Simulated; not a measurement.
**ZrO2: response to strain**

ZrO2 is deformed so: equal xy, yz and zx engineering shear strains of -3 %. What stress and forces result, by LAPW, PAW and all-electron datasets made for the crystal?

Computed with an electronic-structure code (DFT PBEsol, scalar-relativistic, unless a step's input says otherwise).

## (1) Starting point

It takes space group P4_2/nmc (No. 137, tetragonal). Conventional cell: a = 3.596 Å, b = 3.596 Å, c = 5.177 Å, α = 90.00°, β = 90.00°, γ = 90.00°. Zr (site symmetry -4m2) has 8 O at 2.08 to 2.37 Å as nearest neighbours. O (site symmetry 2mm) has 4 Zr at 2.08 to 2.37 Å as nearest neighbours.

As a file:

```cif
data_structure
_symmetry_space_group_name_H-M 'P 1'
_symmetry_Int_Tables_number 1
_cell_length_a 3.5961
_cell_length_b 3.5961
_cell_length_c 5.1770
_cell_angle_alpha 90.000
_cell_angle_beta 90.000
_cell_angle_gamma 90.000
_cell_volume 66.95
loop_
_atom_site_label
_atom_site_type_symbol
_atom_site_fract_x
_atom_site_fract_y
_atom_site_fract_z
_atom_site_occupancy
Zr1 Zr 0.00000 0.00000 0.00000 1
Zr2 Zr 0.50000 0.50000 0.50000 1
O1 O 0.00000 0.50000 0.20300 1
O2 O 0.00000 0.50000 0.70300 1
O3 O 0.50000 0.00000 0.29700 1
O4 O 0.50000 0.00000 0.79700 1
```

Atoms are numbered in the order of the input: Zr1, Zr2, O3, O4, O5, O6.

## (2) After the deformation

Space group P4_2/nmc before, C2/c after.

## (3) All-electron LAPW

input.yaml reads:

```yaml
crystal:
  lattice:
    - [3.5961, -0.0539415, -0.0539415]
    - [-0.0539415, 3.5961, -0.0539415]
    - [-0.077655, -0.077655, 5.177]
  atoms:
    - { symbol: Zr, position: [0.0, 0.0, 0.0] }
    - { symbol: Zr, position: [0.5, 0.5, 0.5] }
    - { symbol: O, position: [0.0, 0.5, 0.203] }
    - { symbol: O, position: [0.0, 0.5, 0.703] }
    - { symbol: O, position: [0.5, 0.0, 0.297] }
    - { symbol: O, position: [0.5, 0.0, 0.797] }
kpoints:
  mp_grid: { grid: [6, 6, 4] }
  band_path:
    path:
      - [0.0, 0.0, 0.0]
      - [-0.5, 0.5, 0.0]
      - [-0.5, 0.5, 0.5]
      - [0.0, 0.0, 0.5]
      - [0.0, 0.0, 0.0]
      - [-0.5, 0.0, 0.5]
      - [0.0, 0.0, 0.0]
      - [-0.5, 0.0, 0.0]
    npoints: 5
scf:
  occupations: { method: fermi_dirac, width: 0.01 }
hamiltonian:
  xc: pbesol
  pseudopotentials: { kind: all_electron, lapw: { basis_error: 0.0005 } }
output:
  forces: true
  stress: true
  eigenvalues: true
```

Run with:

```sh
dft run input.yaml --threads 2 --pin off --max-ram 8192MiB --backend cpu --events-out ev --progress --plain --runs-dir out
```

Log (excerpt; [...] marks lines left out):

```text
LAPW: plane waves up to 10.095 Å⁻¹, error target 5.0e-4 eV per atom; small_component_spin mean_spin; O in spheres of 0.968 Å, 8 of its electrons in bands, Dirac shells []; Zr in spheres of 1.088 Å, 30 of its electrons in bands, Dirac shells []
[...]
Pseudopotentials: kind: all_electron
Pseudopotential: Zr, LAPW, valence charge 30, Koelling and Harmon's equation, gaussian nucleus
Pseudopotential: O, LAPW, valence charge 8, Koelling and Harmon's equation, gaussian nucleus
Functional definition: PBEsol
[...]
Crystal: 6 atoms, lattice volume = 66.903 Å³
Basis set: ecut = 388.3001839652353 eV, 1165 PW (Γ), exchange–correlation at level 2
Bands: 56, of which v1, the nominal top of the filled ones, is band 46 counted from 1 (45 counted from 0)
Symmetry: 4 space group operations
Space group: C2/c (ITA 15), of the structure as read, at distance tolerance 4.1e-5 Å
k-points: 47 of 144
[...]
SCF iter   1: F=—  HF=-203929.510691 eV  |F-HF|=—  |Δ(HF+E_count)|=         —  Δρ=1.36e-1  dr2=1.44e1  ethr=1.57e-2  ⟨swp⟩=2.0  Hψ=16709  notcnv=0
[...]
the basis was enlarged: its passes take 565.1 KiB over the memory plan, 2 of 2 planned eigensolver slots
[...]
SCF iter  10: F=-203921.715166 eV  HF=-203921.715166 eV  |F-HF|=4.37e-10  |Δ(HF+E_count)|=   3.86e-8  Δρ=9.91e-7  dr2=4.87e-10  ethr=1.99e-10  ⟨swp⟩=2.9  Hψ=7599  notcnv=0
[...]
NSCF: frozen V_eff on 36 k-points
SCF converged after 10 iterations
Free energy (F): -203921.715166 eV
[...]
E sigma→0 (E₀):  -203921.715166 eV
Fermi energy:    14.439352 eV
[...]
--- Forces (eV/Å), atoms counted from 1 ---
  atom   1  Zr     0.29255682    -0.29255682     0.00000000
  atom   2  Zr    -0.29255682     0.29255682     0.00000000
  atom   3  O     -0.10306354     0.21609382    -0.06224813
  atom   4  O      0.21609382    -0.10306354    -0.06224813
  atom   5  O      0.10306354    -0.21609382     0.06224813
  atom   6  O     -0.21609382     0.10306354     0.06224813
[...]
--- Stress (GPa, compression-positive) ---
       -1.825370       5.220241       2.710890
        5.220241      -1.825370       2.710890
        2.710890       2.710890      -0.817928
  P = ⅓ Tr σ = -1.4896 GPa (-14.896 kbar)
--- Band table (eV; the first three rows and the last of 47) ---
[...]
```

Wall time 35 s (2 threads of Intel Xeon Platinum 8488C (Sapphire Rapids), shared host); peak memory 0.74 GiB.

This run gives: pressure -1.49 GPa; gap 3.89 eV, indirect from A–Γ to Γ; largest force 0.414 eV/Å.

## (4) Frozen-core PAW

input.yaml: that of step 3 with these lines changed.

```diff
@@ -14,13 +14,2 @@
   mp_grid: { grid: [6, 6, 4] }
-  band_path:
-    path:
-      - [0.0, 0.0, 0.0]
-      - [-0.5, 0.5, 0.0]
-      - [-0.5, 0.5, 0.5]
-      - [0.0, 0.0, 0.5]
-      - [0.0, 0.0, 0.0]
-      - [-0.5, 0.0, 0.5]
-      - [0.0, 0.0, 0.0]
-      - [-0.5, 0.0, 0.0]
-    npoints: 5
 scf:
@@ -29,3 +18,3 @@
   xc: pbesol
-  pseudopotentials: { kind: all_electron, lapw: { basis_error: 0.0005 } }
+  pseudopotentials: { kind: paw }
 output:
@@ -34 +23,2 @@
   eigenvalues: true
+  efg: { contact_densities: true }
```

Run with:

```sh
dft run input.yaml --threads 2 --pin off --max-ram 8192MiB --backend cpu --events-out ev --progress --plain --runs-dir out
```

Log:

```text
Zr: output.efg is read without spin–orbit coupling, which moves field gradients at and beside such atoms by some per cent and up to a factor of two; PAW files take it under magnetization.noncollinear and magnetization.spin_orbit
Engine: dft
Pseudopotentials: kind: paw
Pseudopotential: Zr, paw, valence charge 12, recommended cutoff 420 eV (normal)
Pseudopotential: O, paw, valence charge 6, recommended cutoff 420 eV (normal)
[... 1 set-up line as earlier in the session ...]
  exchange = pbesol_x
  correlation = pbesol_c
Crystal: 6 atoms, lattice volume = 66.903 Å³
Basis set: ecut = 420 eV, 1299 PW (Γ), exchange–correlation on 50×50×72 points (8 copies of the dense FFT grid, shifted against one another)
Bands: 30, of which v1, the nominal top of the filled ones, is band 24 counted from 1 (23 counted from 0)
[... 2 set-up lines as earlier in the session ...]
k-points: 47 of 144
Non-local potential: Zr, projectors of the file, l = 0: 3, l = 1: 2, l = 2: 2, l = 3: 2
Non-local potential: O, projectors of the file, l = 0: 2, l = 1: 2, l = 2: 1
PAW form: soft (Blöchl's): semilocal exchange-correlation on the pseudo side does not see the compensation charge
PAW frozen core: Zr, regenerated for the run's functional, and the local potential with it (the file was generated under x = pbe(κ = 0.804, μ = 0.2195149727645171), c = pbe(β = 0.06672455060314922))
PAW frozen core: O, regenerated for the run's functional, and the local potential with it (the file was generated under x = pbe(κ = 0.804, μ = 0.2195149727645171), c = pbe(β = 0.06672455060314922))
PAW one-centre angular grid: Zr, 590 points (default); XC on 64 Gauss nodes
PAW one-centre angular grid: O, 110 points (default); XC on 64 Gauss nodes
Initial density: superposition of atomic densities (neutral atoms: chi_scale 0, normalization atom), corrected by the library's trained network
Initial wavefunctions: pseudopotential atomic-orbital guess
Functional: x = pbesol(κ = 0.804, μ = 0.12345679012345678), c = pbesol(β = 0.046)
SCF iter   1: F=—  HF=-10511.356991 eV  |F-HF|=—  |Δ(HF+E_count)|=         —  Δρ=1.79e-2  dr2=1.73e-1  ethr=1.77e-3  ⟨swp⟩=5.8  Hψ=5904  notcnv=0
preconditioner: auto → Resta (q_TF=auto, 2.581 Å⁻¹)  ε∞=4.3  [insulator: Δε(μ)=3.680 eV  Ē_g=16.591 eV  σ=0.010 eV  W_gap=1.00  n_scr=20 (ndim 8)  ℏωp=30.1 eV  f_vac=0.019  D(μ)=0.00/eV (n_scr^D=0)  ε∞_Penn≈4.3]
SCF iter   2: F=—  HF=-10511.316068 eV  |F-HF|=—  |Δ(HF+E_count)|=   4.09e-2  Δρ=4.56e-3  dr2=8.62e-3  ethr=3.60e-4  ⟨swp⟩=2.0  Hψ=2521  notcnv=0  defer=94
SCF iter   3: F=—  HF=-10511.314383 eV  |F-HF|=—  |Δ(HF+E_count)|=   1.68e-3  Δρ=1.79e-3  dr2=1.30e-3  ethr=1.80e-5  ⟨swp⟩=2.0  Hψ=2095  notcnv=0
automatic band count: iteration 3 solves 28 bands in place of 30: the levels show a gap, and the empty bands left out lie too high to hold charge; the band table lists the bands solved (type scf.n_extra_bands for more)
SCF iter   4: F=—  HF=-10511.314300 eV  |F-HF|=—  |Δ(HF+E_count)|=   8.34e-5  Δρ=2.50e-4  dr2=4.86e-5  ethr=2.70e-6  ⟨swp⟩=2.0  Hψ=2540  notcnv=0
SCF iter   5: F=—  HF=-10511.314329 eV  |F-HF|=—  |Δ(HF+E_count)|=   2.94e-5  Δρ=5.94e-5  dr2=2.46e-6  ethr=1.01e-7  ⟨swp⟩=2.0  Hψ=1881  notcnv=0
SCF iter   6: F=-10511.314330 eV  HF=-10511.314330 eV  |F-HF|=1.03e-7  |Δ(HF+E_count)|=   9.40e-7  Δρ=1.15e-5  dr2=8.70e-8  ethr=2.08e-10  ⟨swp⟩=3.0  Hψ=5508  notcnv=0
SCF 1 converged in 6 iterations: F = -10511.314330 eV  dr2 = 8.70e-8
SCF converged after 6 iterations
Free energy (F): -10511.314330 eV
Harris-Foulkes:  -10511.314330 eV  (|F-HF|=1.03e-7)
Internal energy: -10511.314330 eV  (E = F + TS)
E sigma→0 (E₀):  -10511.314330 eV
Fermi energy:    13.170848 eV
--- Per-component energies (eV) ---
  E_band       = -140.713442
  E_kinetic    = 1372.555201
  E_local      = -2324.094134  (includes V_loc(G=0)·N_el)
  E_nonlocal   = 347.456428
  E_hartree    = 763.353973
  E_xc         = -617.099154
  E_vxc        = -760.944010  (∫ρ·V_xc dr)
  E_paw        = -6407.022817  (= ΣΔE_a)
  E_vpaw       = -302.405991  (= ΣTr[D̂ρ^β])
  E_aug_tail   = 0.009953  (compensation charges beyond the density's cutoff)
  E_ewald      = -3646.946372
  E_core_change = 0.472593  (= ΣΔE_core)
  E_smearing   = -0.000000  (= −TS)
  E_closure    = 0.000000  (closes the sum)
  Σ components = -10511.314330   (vs F -10511.314330, Δ=0.00e0)
--- Forces (eV/Å), atoms counted from 1 ---
  atom   1  Zr     0.29457431    -0.29457431     0.00000000
  atom   2  Zr    -0.29457431     0.29457431    -0.00000000
  atom   3  O     -0.10270436     0.21798211    -0.05842393
  atom   4  O      0.21798211    -0.10270436    -0.05842393
  atom   5  O      0.10270436    -0.21798211     0.05842393
  atom   6  O     -0.21798211     0.10270436     0.05842393
  max |Σ_I F_I| component: 1.39e-17 eV/Å
--- Stress (GPa, compression-positive) ---
       -1.788374       5.217083       2.716495
        5.217083      -1.788374       2.716495
        2.716495       2.716495      -0.806477
  P = ⅓ Tr σ = -1.4611 GPa (-14.611 kbar)
--- PAW observables at the nuclei: V_zz in 10²¹ V/m², potentials from the cell's mean, atoms counted from 1 ---
  atom   1  Zr V_zz =    +6.177819   η = 0.2690   by run symmetry: allowed
            electrostatic potential = -5926.354587 V   contact ρ = 489720.008157 e/Å³
  atom   2  Zr V_zz =    +6.177819   η = 0.2690   by run symmetry: allowed
            electrostatic potential = -5926.354587 V   contact ρ = 489720.008157 e/Å³
  atom   3  O  V_zz =    +1.154289   η = 0.7028   by run symmetry: allowed
            electrostatic potential = -628.173054 V   contact ρ = 2143.215858 e/Å³
  atom   4  O  V_zz =    +1.154289   η = 0.7028   by run symmetry: allowed
            electrostatic potential = -628.173054 V   contact ρ = 2143.215858 e/Å³
  atom   5  O  V_zz =    +1.154289   η = 0.7028   by run symmetry: allowed
            electrostatic potential = -628.173054 V   contact ρ = 2143.215858 e/Å³
  atom   6  O  V_zz =    +1.154289   η = 0.7028   by run symmetry: allowed
            electrostatic potential = -628.173054 V   contact ρ = 2143.215858 e/Å³
--- Band table (eV; the first three rows and the last of 47) ---
  k-point 0: bands = ["-36.0946", "-36.0361", "-14.7335", "-14.1765", "-14.1429", "-14.0261", "-14.0068", "-14.0004", "-6.3531", "-5.0863", "-4.3734", "-4.0623", "6.0961", "6.4558", "6.5970", "6.6195", "8.6033", "8.7963", "9.7196", "10.0562", "10.6354", "10.9718", "11.0726", "11.1911", "15.1119", "15.5822", "16.2835", "16.5099"]
  k-point 1: bands = ["-36.0861", "-36.0447", "-14.6420", "-14.1521", "-14.1441", "-14.1223", "-14.0320", "-14.0214", "-6.0791", "-4.9523", "-4.6961", "-4.2248", "6.6100", "6.7512", "6.8148", "7.0404", "8.0102", "8.2118", "9.6993", "10.1996", "10.2371", "10.4557", "11.0545", "11.2151", "15.2800", "15.7980", "16.3008", "16.3483"]
  k-point 2: bands = ["-36.0654", "-36.0654", "-14.4061", "-14.4061", "-14.0932", "-14.0932", "-14.0713", "-14.0713", "-5.4077", "-5.4077", "-4.6057", "-4.6057", "7.2059", "7.2059", "7.4231", "7.4231", "7.9929", "7.9929", "8.4922", "8.4922", "10.6444", "10.6444", "11.1966", "11.1966", "15.7114", "15.7114", "16.2974", "16.2974"]
  k-point 46: bands = ["-36.0309", "-36.0309", "-14.5293", "-14.5293", "-14.5262", "-14.5262", "-14.1762", "-14.1762", "-4.5980", "-4.5980", "-4.4685", "-4.4685", "6.8672", "6.8672", "7.1956", "7.1956", "9.2690", "9.2690", "9.3735", "9.3735", "9.8192", "9.8192", "11.1744", "11.1744", "16.3127", "16.3127", "16.7351", "16.7351"]
```

It took 3 s on 2 threads of Intel Xeon Platinum 8488C (Sapphire Rapids), shared host; peak memory 0.47 GiB.

Read from it: pressure -1.46 GPa; gap on the k mesh 3.90 eV; largest force 0.417 eV/Å; Vzz Zr1 6.18 (η = 0.27), O3 1.15 (η = 0.70) (10²¹ V/m²).

(Continued in part 2 of 2.)
